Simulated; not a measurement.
# SnO2: N on a O site

Aim: put N on a O site into a supercell of SnO2 (P4_2/mnm host), relax it, and see where its spin, its levels and any extra charge sit.

Method: DFT PBE, scalar-relativistic, plane waves, PAW.

### Step 1. The system as given

The structure is tetragonal, space group P4_2/mnm (No. 136). Conventional cell: a = 4.738 Å, b = 4.738 Å, c = 3.186 Å, α = 90.00°, β = 90.00°, γ = 90.00°. Sn (site symmetry mmm) is surrounded by 6 O at 2.05 to 2.06 Å. O (site symmetry m2m) is surrounded by 3 Sn at 2.05 to 2.06 Å.

As a file:

```
Sn O
1.0
    -4.73800   -4.73800    3.18650
    -4.73800    4.73800    3.18650
    -9.47600    0.00000   -6.37300
Sn O
16 32
Cartesian
  0.0000 0.0000 0.0000
  -9.4760 0.0000 -3.1865
  -4.7380 0.0000 3.1865
  -9.4760 0.0000 0.0000
  -9.4760 0.0000 3.1865
  -14.2140 0.0000 0.0000
  -4.7380 0.0000 -3.1865
  -4.7380 0.0000 0.0000
  -11.8450 -2.3690 -1.5932
  -7.1070 2.3690 -1.5932
  -11.8450 2.3690 -1.5932
  -7.1070 2.3690 1.5933
  -2.3690 -2.3690 1.5933
  -7.1070 -2.3690 -1.5932
  -7.1070 -2.3690 1.5933
  -2.3690 2.3690 1.5933
  -12.7590 -3.2830 -3.1865
  -8.0210 1.4550 -3.1865
  -12.7590 1.4550 -3.1865
  -8.0210 1.4550 0.0000
  -8.0210 1.4550 3.1865
  -12.7590 1.4550 0.0000
  -8.0210 -3.2830 0.0000
  -3.2830 1.4550 0.0000
  -13.3000 -0.9140 -1.5932
  -13.3000 -0.9140 1.5933
  -13.3000 3.8240 -1.5932
  -8.5620 3.8240 1.5933
  -3.8240 -0.9140 1.5933
  -8.5620 -0.9140 -1.5932
  -8.5620 -0.9140 1.5933
  -8.5620 -0.9140 4.7797
  -10.9310 -1.4550 -3.1865
  -10.9310 -1.4550 0.0000
  -15.6690 -1.4550 0.0000
  -10.9310 -1.4550 3.1865
  -6.1930 3.2830 3.1865
  -10.9310 3.2830 0.0000
  -6.1930 -1.4550 0.0000
  -6.1930 -1.4550 3.1865
  -10.3900 -3.8240 -1.5932
  -5.6520 0.9140 -1.5932
  -10.3900 0.9140 -1.5932
  -5.6520 0.9140 1.5933
  -15.1280 0.9140 -1.5932
  -10.3900 0.9140 1.5933
  -5.6520 -3.8240 1.5933
  -10.3900 0.9140 -4.7797
```

The runs take a perfect supercell of 48 atoms; the defect goes to fractional position (0.770, 0.077, 0.923).

### Step 2. The perfect supercell

File input.yaml:

```yaml
crystal:
  lattice:
    - [-4.738, -4.738, 3.1865]
    - [-4.738, 4.738, 3.1865]
    - [-9.476, 0.0, -6.373]
  atoms:
    - { symbol: Sn, position: [0.0, 0.0, 0.0] }
    - { symbol: Sn, position: [0.25, 0.25, 0.75] }
    - { symbol: Sn, position: [0.5, 0.5, 0.0] }
    - { symbol: Sn, position: [0.5, 0.5, 0.5] }
    - { symbol: Sn, position: [0.75, 0.75, 0.25] }
    - { symbol: Sn, position: [0.75, 0.75, 0.75] }
    - { symbol: Sn, position: [0.0, 0.0, 0.5] }
    - { symbol: Sn, position: [0.25, 0.25, 0.25] }
    - { symbol: Sn, position: [0.75, 0.25, 0.75] }
    - { symbol: Sn, position: [0.0, 0.5, 0.5] }
    - { symbol: Sn, position: [0.25, 0.75, 0.75] }
    - { symbol: Sn, position: [0.25, 0.75, 0.25] }
    - { symbol: Sn, position: [0.5, 0.0, 0.0] }
    - { symbol: Sn, position: [0.5, 0.0, 0.5] }
    - { symbol: Sn, position: [0.75, 0.25, 0.25] }
    - { symbol: Sn, position: [0.0, 0.5, 0.0] }
    - { symbol: O, position: [0.769675, 0.076775, 0.923225] }
    - { symbol: O, position: [0.019675, 0.326775, 0.673225] }
    - { symbol: O, position: [0.269675, 0.576775, 0.923225] }
    - { symbol: O, position: [0.269675, 0.576775, 0.423225] }
    - { symbol: O, position: [0.519675, 0.826775, 0.173225] }
    - { symbol: O, position: [0.519675, 0.826775, 0.673225] }
    - { symbol: O, position: [0.769675, 0.076775, 0.423225] }
    - { symbol: O, position: [0.019675, 0.326775, 0.173225] }
    - { symbol: O, position: [0.673225, 0.480325, 0.826775] }
    - { symbol: O, position: [0.923225, 0.730325, 0.576775] }
    - { symbol: O, position: [0.173225, 0.980325, 0.826775] }
    - { symbol: O, position: [0.173225, 0.980325, 0.326775] }
    - { symbol: O, position: [0.423225, 0.230325, 0.076775] }
    - { symbol: O, position: [0.423225, 0.230325, 0.576775] }
    - { symbol: O, position: [0.673225, 0.480325, 0.326775] }
    - { symbol: O, position: [0.923225, 0.730325, 0.076775] }
    - { symbol: O, position: [0.480325, 0.173225, 0.826775] }
    - { symbol: O, position: [0.730325, 0.423225, 0.576775] }
    - { symbol: O, position: [0.980325, 0.673225, 0.826775] }
    - { symbol: O, position: [0.980325, 0.673225, 0.326775] }
    - { symbol: O, position: [0.230325, 0.923225, 0.076775] }
    - { symbol: O, position: [0.230325, 0.923225, 0.576775] }
    - { symbol: O, position: [0.480325, 0.173225, 0.326775] }
    - { symbol: O, position: [0.730325, 0.423225, 0.076775] }
    - { symbol: O, position: [0.826775, 0.019675, 0.673225] }
    - { symbol: O, position: [0.076775, 0.269675, 0.423225] }
    - { symbol: O, position: [0.326775, 0.519675, 0.673225] }
    - { symbol: O, position: [0.326775, 0.519675, 0.173225] }
    - { symbol: O, position: [0.576775, 0.769675, 0.923225] }
    - { symbol: O, position: [0.576775, 0.769675, 0.423225] }
    - { symbol: O, position: [0.826775, 0.019675, 0.173225] }
    - { symbol: O, position: [0.076775, 0.269675, 0.923225] }
basis:
  ecutwfc: 420
  fft_grid_basis: typed
kpoints:
  mp_grid: { grid: [2, 2, 1] }
hamiltonian:
  xc: pbe
  pseudopotentials: { kind: paw }
scf:
  occupations: { method: gaussian, width: 0.05 }
output:
  forces: true
  stress: false
  eigenvalues: true
  bader: false
  write_density: true
  volumetric_format: npy
```

The run is started by

```bash
$ dft run input.yaml --threads 4 --pin off --max-ram 10240MiB --backend cpu --events-out ev --progress --plain --runs-dir out
```

Log, shortened:

```text
Warning: RAYON_NUM_THREADS=4 ignored (pool sized by the plan → 4); use --threads N
[...]
Pseudopotentials: kind: paw
Pseudopotential: Sn, paw, valence charge 14, recommended cutoff 420 eV (normal), Sn.paw
Pseudopotential: O, paw, valence charge 6, recommended cutoff 420 eV (normal), O.paw
Functional definition: PBE
[...]
Crystal: 48 atoms, lattice volume = 572.261 Å³
Basis set: ecut = 420 eV, 11203 PW (Γ), exchange–correlation on 100×100×160 points (8 copies of the dense FFT grid, shifted against one another)
Bands: 256, of which v1, the nominal top of the filled ones, is band 208 counted from 1 (207 counted from 0)
Symmetry: 32 space group operations
[...]
SCF iter   7: F=-114542.571076 eV  HF=-114542.571076 eV  |F-HF|=1.94e-9  |Δ(HF+E_count)|=   1.87e-8  Δρ=8.57e-7  dr2=3.93e-9  ethr=2.40e-11  ⟨swp⟩=11.0  Hψ=3005  notcnv=0
[...]
SCF converged after 7 iterations
Free energy (F): -114542.571076 eV
[...]
E sigma→0 (E₀):  -114542.571076 eV
Fermi energy:    10.170742 eV
[...]
--- Forces (eV/Å), atoms counted from 1 ---
  atom   1  Sn    -0.00000000     0.00000000    -0.00000000
  atom   2  Sn    -0.00000000    -0.00000000    -0.00000000
  atom   3  Sn     0.00000000     0.00000000     0.00000000
  atom   4  Sn    -0.00000000     0.00000000     0.00000000
  atom   5  Sn     0.00000000    -0.00000000     0.00000000
  atom   6  Sn    -0.00000000    -0.00000000     0.00000000
  atom   7  Sn    -0.00000000    -0.00000000    -0.00000000
  atom   8  Sn    -0.00000000    -0.00000000    -0.00000000
[...]
--- Band table (eV) ---
[...]
```

Wall time 11 s (4 threads of Arm Neoverse V1, shared host); peak memory 2.1 GiB.

### Step 3. Relaxing the defect cell

Atoms within 3.2 Å of the site are nudged at random by about 0.03 Å, and the nearest get small starting moments, so that symmetry and spin can break.

File input.yaml:

```yaml
crystal:
  lattice:
    - [-4.738, -4.738, 3.1865]
    - [-4.738, 4.738, 3.1865]
    - [-9.476, 0.0, -6.373]
  atoms:
    - { symbol: Sn, position: [-0.0065855218, 0.0017678524, 0.0003434351], spin: 0.5 }
    - { symbol: Sn, position: [0.25, 0.25, 0.75] }
    - { symbol: Sn, position: [0.5, 0.5, 0.0] }
    - { symbol: Sn, position: [0.5, 0.5, 0.5] }
    - { symbol: Sn, position: [0.75, 0.75, 0.25] }
    - { symbol: Sn, position: [0.75, 0.75, 0.75] }
    - { symbol: Sn, position: [0.0, 0.0, 0.5] }
    - { symbol: Sn, position: [0.25, 0.25, 0.25] }
    - { symbol: Sn, position: [0.7511802157, 0.2560539501, 0.7512994313], spin: 0.5 }
    - { symbol: Sn, position: [0.0, 0.5, 0.5] }
    - { symbol: Sn, position: [0.25, 0.75, 0.75] }
    - { symbol: Sn, position: [0.25, 0.75, 0.25] }
    - { symbol: Sn, position: [0.5030661456, -0.0004114231, 7.68425e-05], spin: 0.5 }
    - { symbol: Sn, position: [0.5, 0.0, 0.5] }
    - { symbol: Sn, position: [0.75, 0.25, 0.25] }
    - { symbol: Sn, position: [0.0, 0.5, 0.0] }
    - { symbol: "N", position: [0.7730006742, 0.0764057127, 0.9204042093], spin: 0.5 }
    - { symbol: O, position: [0.0192924482, 0.3229666362, 0.6751075968] }
    - { symbol: O, position: [0.269675, 0.576775, 0.923225] }
    - { symbol: O, position: [0.269675, 0.576775, 0.423225] }
    - { symbol: O, position: [0.5264655944, 0.8218870745, 0.1719067959] }
    - { symbol: O, position: [0.519675, 0.826775, 0.673225] }
    - { symbol: O, position: [0.769675, 0.076775, 0.423225] }
    - { symbol: O, position: [0.019675, 0.326775, 0.173225] }
    - { symbol: O, position: [0.6812249757, 0.4820891251, 0.8238280848] }
    - { symbol: O, position: [0.923225, 0.730325, 0.576775] }
    - { symbol: O, position: [0.1724824713, 0.9722411622, 0.8309680763] }
    - { symbol: O, position: [0.173225, 0.980325, 0.326775] }
    - { symbol: O, position: [0.4222782261, 0.2257087844, 0.0767841033] }
    - { symbol: O, position: [0.423225, 0.230325, 0.576775] }
    - { symbol: O, position: [0.673225, 0.480325, 0.326775] }
    - { symbol: O, position: [0.9196782975, 0.7341316091, 0.0762981058] }
    - { symbol: O, position: [0.4799199399, 0.17547522, 0.8266921553] }
    - { symbol: O, position: [0.730325, 0.423225, 0.576775] }
    - { symbol: O, position: [0.980325, 0.673225, 0.826775] }
    - { symbol: O, position: [0.980325, 0.673225, 0.326775] }
    - { symbol: O, position: [0.230325, 0.923225, 0.076775] }
    - { symbol: O, position: [0.230325, 0.923225, 0.576775] }
    - { symbol: O, position: [0.480325, 0.173225, 0.326775] }
    - { symbol: O, position: [0.730325, 0.423225, 0.076775] }
    - { symbol: O, position: [0.8283086635, 0.0120258528, 0.6764131087] }
    - { symbol: O, position: [0.076775, 0.269675, 0.423225] }
    - { symbol: O, position: [0.326775, 0.519675, 0.673225] }
    - { symbol: O, position: [0.326775, 0.519675, 0.173225] }
    - { symbol: O, position: [0.5761764692, 0.7715836215, 0.9276453525] }
    - { symbol: O, position: [0.576775, 0.769675, 0.423225] }
    - { symbol: O, position: [0.8262663716, 0.0229107879, 0.1698292121] }
    - { symbol: O, position: [0.074520503, 0.2718344396, 0.9214240469] }
magnetization:
  spin_polarized: true
basis:
  ecutwfc: 420
  fft_grid_basis: typed
kpoints:
  mp_grid: { grid: [2, 2, 1] }
hamiltonian:
  xc: pbe
  pseudopotentials: { kind: paw }
scf:
  occupations: { method: gaussian, width: 0.05 }
output:
  forces: true
  stress: false
  eigenvalues: false
  bader: false
  write_density: false
  volumetric_format: npy
  populations: true
relax:
  adjacent_minimum: "off"
  max_steps: 30
  f_tol: 0.05
```

The run is started by

```bash
$ dft run input.yaml --threads 4 --pin off --max-ram 10240MiB --backend cpu --events-out ev --progress --plain --runs-dir out
```

Log:

```text
settings of this run that can trade accuracy for cost: output.eigenvalues: false. Do not mix this run's numbers with those of runs without the same settings; the input reference describes each key
Warning: RAYON_NUM_THREADS=4 ignored (pool sized by the plan → 4); use --threads N
Engine: dft, aarch64-unknown-linux-gnu
[... 2 set-up lines as earlier in the session ...]
Pseudopotential: N, paw, valence charge 5, recommended cutoff 420 eV (normal), N.paw
[... 2 set-up lines as earlier in the session ...]
  parameter kappa = 0.804
  parameter beta = 0.06672455060314922
  exchange = pbe_x(kappa = kappa, mu = beta*pi^2/3)
  correlation = pbe_c(beta = beta)
Crystal: 48 atoms, lattice volume = 572.261 Å³
Basis set: ecut = 420 eV, 11203 PW (Γ), exchange–correlation on 100×100×160 points (8 copies of the dense FFT grid, shifted against one another)
Bands: 257, of which v1, the nominal top of the filled ones, is band 208 counted from 1 (207 counted from 0)
Symmetry: 1 space group operations
Space group: P1 (ITA 1), of the structure as read, at distance tolerance 8.3e-5 Å
Magnetic group: BNS 1.1 (UNI 1), of the structure as read, at distance tolerance 8.3e-5 Å
k-points: 4
Non-local potential: Sn, projectors of the file, l = 0: 2, l = 1: 2, l = 2: 2, l = 3: 2
Non-local potential: N, projectors of the file, l = 0: 2, l = 1: 2, l = 2: 1
Non-local potential: O, projectors of the file, l = 0: 2, l = 1: 2, l = 2: 1
PAW form: soft (Blöchl's): semilocal exchange-correlation on the pseudo side does not see the compensation charge
PAW one-centre angular grid: Sn, 590 points (default); XC on 64 Gauss nodes
PAW one-centre angular grid: N, 110 points (default); XC on 64 Gauss nodes
PAW one-centre angular grid: O, 110 points (default); XC on 64 Gauss nodes
Initial density: superposition of atomic densities (chi_scale 0.1, normalization cell, long waves kept (reshape's long-wave potential 0.23 eV rms))
Starting moments: Σ|m| = 2 μB on 4 of 48 sites
Initial wavefunctions: pseudopotential atomic-orbital guess
Functional: x = pbe(κ = 0.804, μ = 0.2195149727645171), c = pbe(β = 0.06672455060314922)
SCF iter   1: F=—  HF=-114367.459530 eV  |F-HF|=—  |Δ(HF+E_count)|=         —  Δρ=5.19e-2 (↑4.44e-2 ↓5.19e-2)  dr2=4.89e1  dr2_m=6.21e-1  M=0.024 μB ∫|m|=0.193 μB  β_m=0.30  ethr=3.10e-3  ⟨swp⟩=5.0  Hψ=7542  notcnv=0  defer=149
preconditioner: auto → Resta (q_TF=auto, 2.586 Å⁻¹)  ε∞=3.4  [insulator: Δε(μ)=0.259 eV  Ē_g=20.222 eV  σ=0.050 eV  W_gap=0.58  n_scr=166 (ndim 8)  ℏωp=31.6 eV  f_vac=0.000  D(μ)=15.76/eV (n_scr^D=118)  ε∞_Penn≈3.4]
spin=Collinear: Resta preconditioning applied to the charge; magnetization (m = ρ↑ − ρ↓) channel mixes plain (no charge-response kernel on spin).
SCF iter   2: F=—  HF=-114359.075439 eV  |F-HF|=—  |Δ(HF+E_count)|=    8.38e0  Δρ=3.28e-2 (↑2.84e-2 ↓3.28e-2)  dr2=1.26e1  dr2_m=5.07e-1  M=0.991 μB ∫|m|=1.023 μB  β_m=0.30  ethr=3.10e-3  ⟨swp⟩=2.2  Hψ=3180  notcnv=0  defer=358
SCF iter   3: F=—  HF=-114356.860449 eV  |F-HF|=—  |Δ(HF+E_count)|=    2.21e0  Δρ=1.90e-2 (↑1.62e-2 ↓1.90e-2)  dr2=3.27e0  dr2_m=2.48e-1  M=0.995 μB ∫|m|=1.034 μB  β_m=0.30  ethr=3.03e-3  ⟨swp⟩=2.1  Hψ=2394  notcnv=0  defer=354
SCF iter   4: F=—  HF=-114356.432819 eV  |F-HF|=—  |Δ(HF+E_count)|=   4.28e-1  Δρ=1.01e-2 (↑8.30e-3 ↓1.01e-2)  dr2=6.00e-1  dr2_m=1.55e-1  M=1.000 μB ∫|m|=1.045 μB  β_m=0.30  ethr=7.88e-4  ⟨swp⟩=2.8  Hψ=3319  notcnv=0  defer=342
SCF iter   5: F=—  HF=-114356.446721 eV  |F-HF|=—  |Δ(HF+E_count)|=   1.39e-2  Δρ=4.58e-3 (↑4.58e-3 ↓4.57e-3)  dr2=4.68e-2  dr2_m=9.55e-2  M=1.000 μB ∫|m|=1.054 μB  β_m=0.30  ethr=1.45e-4  ⟨swp⟩=2.0  Hψ=2536  notcnv=0  defer=342
SCF iter   6: F=—  HF=-114356.494375 eV  |F-HF|=—  |Δ(HF+E_count)|=   4.77e-2  Δρ=3.42e-3 (↑3.42e-3 ↓3.38e-3)  dr2=1.95e-2  dr2_m=5.42e-2  M=1.000 μB ∫|m|=1.061 μB  β_m=0.30  ethr=1.13e-5  ⟨swp⟩=2.0  Hψ=2742  notcnv=0  defer=342
[... 110 lines left out ...]
    - { symbol: O, position: [0.27092281261315065, 0.577179589574415, 0.9237496910467001] }
    - { symbol: O, position: [0.270512307888229, 0.5763011095566142, 0.4241585714183773] }
    - { symbol: O, position: [0.519811185155501, 0.8255337224399533, 0.17469331281339284] }
    - { symbol: O, position: [0.5216079414494452, 0.8253464442008025, 0.6728415486805074] }
    - { symbol: O, position: [0.7706148324371844, 0.07719268755254657, 0.42439447528570307] }
    - { symbol: O, position: [0.021300224935024682, 0.3253000409071709, 0.17361141550737405] }
    - { symbol: O, position: [0.6723418379523667, 0.4797069454850343, 0.8265618841039184] }
    - { symbol: O, position: [0.9239462105421862, 0.7291138508146829, 0.5759892001031309] }
    - { symbol: O, position: [0.1770389341703837, 0.977936333384586, 0.8265435235470655] }
    - { symbol: O, position: [0.17331616458474802, 0.9790605098020516, 0.3267036368155615] }
    - { symbol: O, position: [0.4232473599551264, 0.23051148954770034, 0.07618651668031201] }
    - { symbol: O, position: [0.4230712122998098, 0.2296990973038193, 0.5754913835105328] }
    - { symbol: O, position: [0.6729427852155404, 0.4790361913708124, 0.32610464149515983] }
    - { symbol: O, position: [0.9246133528546299, 0.7268621669300059, 0.07755583681800332] }
    - { symbol: O, position: [0.4763924475355171, 0.17407378409439275, 0.8250257991444337] }
    - { symbol: O, position: [0.7292766514443202, 0.4237689756036854, 0.5752228616901165] }
    - { symbol: O, position: [0.9787460963205806, 0.6747646347786117, 0.8266165304207421] }
    - { symbol: O, position: [0.9791294577707503, 0.6731403545776111, 0.3264077002908592] }
    - { symbol: O, position: [0.23020087858406085, 0.9222517062549808, 0.07789092417359134] }
    - { symbol: O, position: [0.22915619908621113, 0.9237103918832151, 0.5763380152608695] }
    - { symbol: O, position: [0.47970477895739433, 0.17266389766074544, 0.32596783835104626] }
    - { symbol: O, position: [0.729680887580606, 0.4217587211955834, 0.0756759300588189] }
    - { symbol: O, position: [0.8265191335385919, 0.01981286631616261, 0.6738521090420294] }
    - { symbol: O, position: [0.0766182421996965, 0.2707132894069324, 0.4235194211928737] }
    - { symbol: O, position: [0.32633409816602676, 0.5213375744775606, 0.6733694601857888] }
    - { symbol: O, position: [0.3265005027195389, 0.5208157242492046, 0.17441008152545293] }
    - { symbol: O, position: [0.5769365896216971, 0.7711962108583381, 0.9232078713204066] }
    - { symbol: O, position: [0.576904653962269, 0.7703476360016964, 0.42394034770245725] }
    - { symbol: O, position: [0.8282676806601136, 0.01938140541839327, 0.17556985847067186] }
    - { symbol: O, position: [0.07835983840920374, 0.2713026770174919, 0.9239749905824642] }
--- Löwdin populations: 48 sites ---
  site symbol       q [e]    m [muB]
     0     Sn     12.2890    -0.0120
     1     Sn     12.2489    -0.0010
     2     Sn     12.2502    -0.0012
     3     Sn     12.2453    -0.0000
     4     Sn     12.2468    -0.0005
     5     Sn     12.2497    -0.0014
     6     Sn     12.2470    -0.0002
     7     Sn     12.2476    -0.0000
     8     Sn     12.2932    -0.0129
     9     Sn     12.2450    -0.0003
    10     Sn     12.2481    -0.0006
    11     Sn     12.2442    -0.0004
    12     Sn     12.2932    -0.0129
    13     Sn     12.2471    -0.0002
    14     Sn     12.2485    -0.0006
    15     Sn     12.2495    -0.0009
    16      N      5.6752     0.8929
    17      O      6.8135    -0.0019
    18      O      6.8106     0.0018
    19      O      6.8113    -0.0000
    20      O      6.8143    -0.0020
    21      O      6.8104     0.0019
    22      O      6.8098     0.0036
    23      O      6.8104     0.0018
    24      O      6.8097     0.0173
    25      O      6.8109     0.0009
    26      O      6.8107     0.0125
    27      O      6.8108     0.0003
    28      O      6.8094     0.0166
    29      O      6.8113     0.0001
    30      O      6.8107     0.0001
    31      O      6.8103     0.0122
    32      O      6.8114     0.0082
    33      O      6.8076     0.0017
    34      O      6.8113     0.0030
    35      O      6.8105     0.0006
    36      O      6.8047     0.0040
    37      O      6.8107    -0.0000
    38      O      6.8103     0.0002
    39      O      6.8111     0.0030
    40      O      6.8088     0.0193
    41      O      6.8107     0.0003
    42      O      6.8113     0.0001
    43      O      6.8105     0.0008
    44      O      6.8091     0.0177
    45      O      6.8106     0.0002
    46      O      6.8094     0.0150
    47      O      6.8105     0.0137
  spilling = 0.005082 (of n_electrons = 415.000000)
settings of this run that can trade accuracy for cost: output.eigenvalues: false. Do not mix this run's numbers with those of runs without the same settings; the input reference describes each key
```

Run time: 1.9 min. Hardware: 4 threads of Arm Neoverse V1, shared host; peak memory 3 GiB.

| step | energy from step 1 (eV) | largest force component (eV/Å) |
| --- | --- | --- |
| 1 | 0.000 | 1.608 |
| 2 | -0.364 | 0.460 |
| 3 | -0.411 | 0.050 |
| 4 | -0.411 | 0.050 |

[end of part 1 of 3]
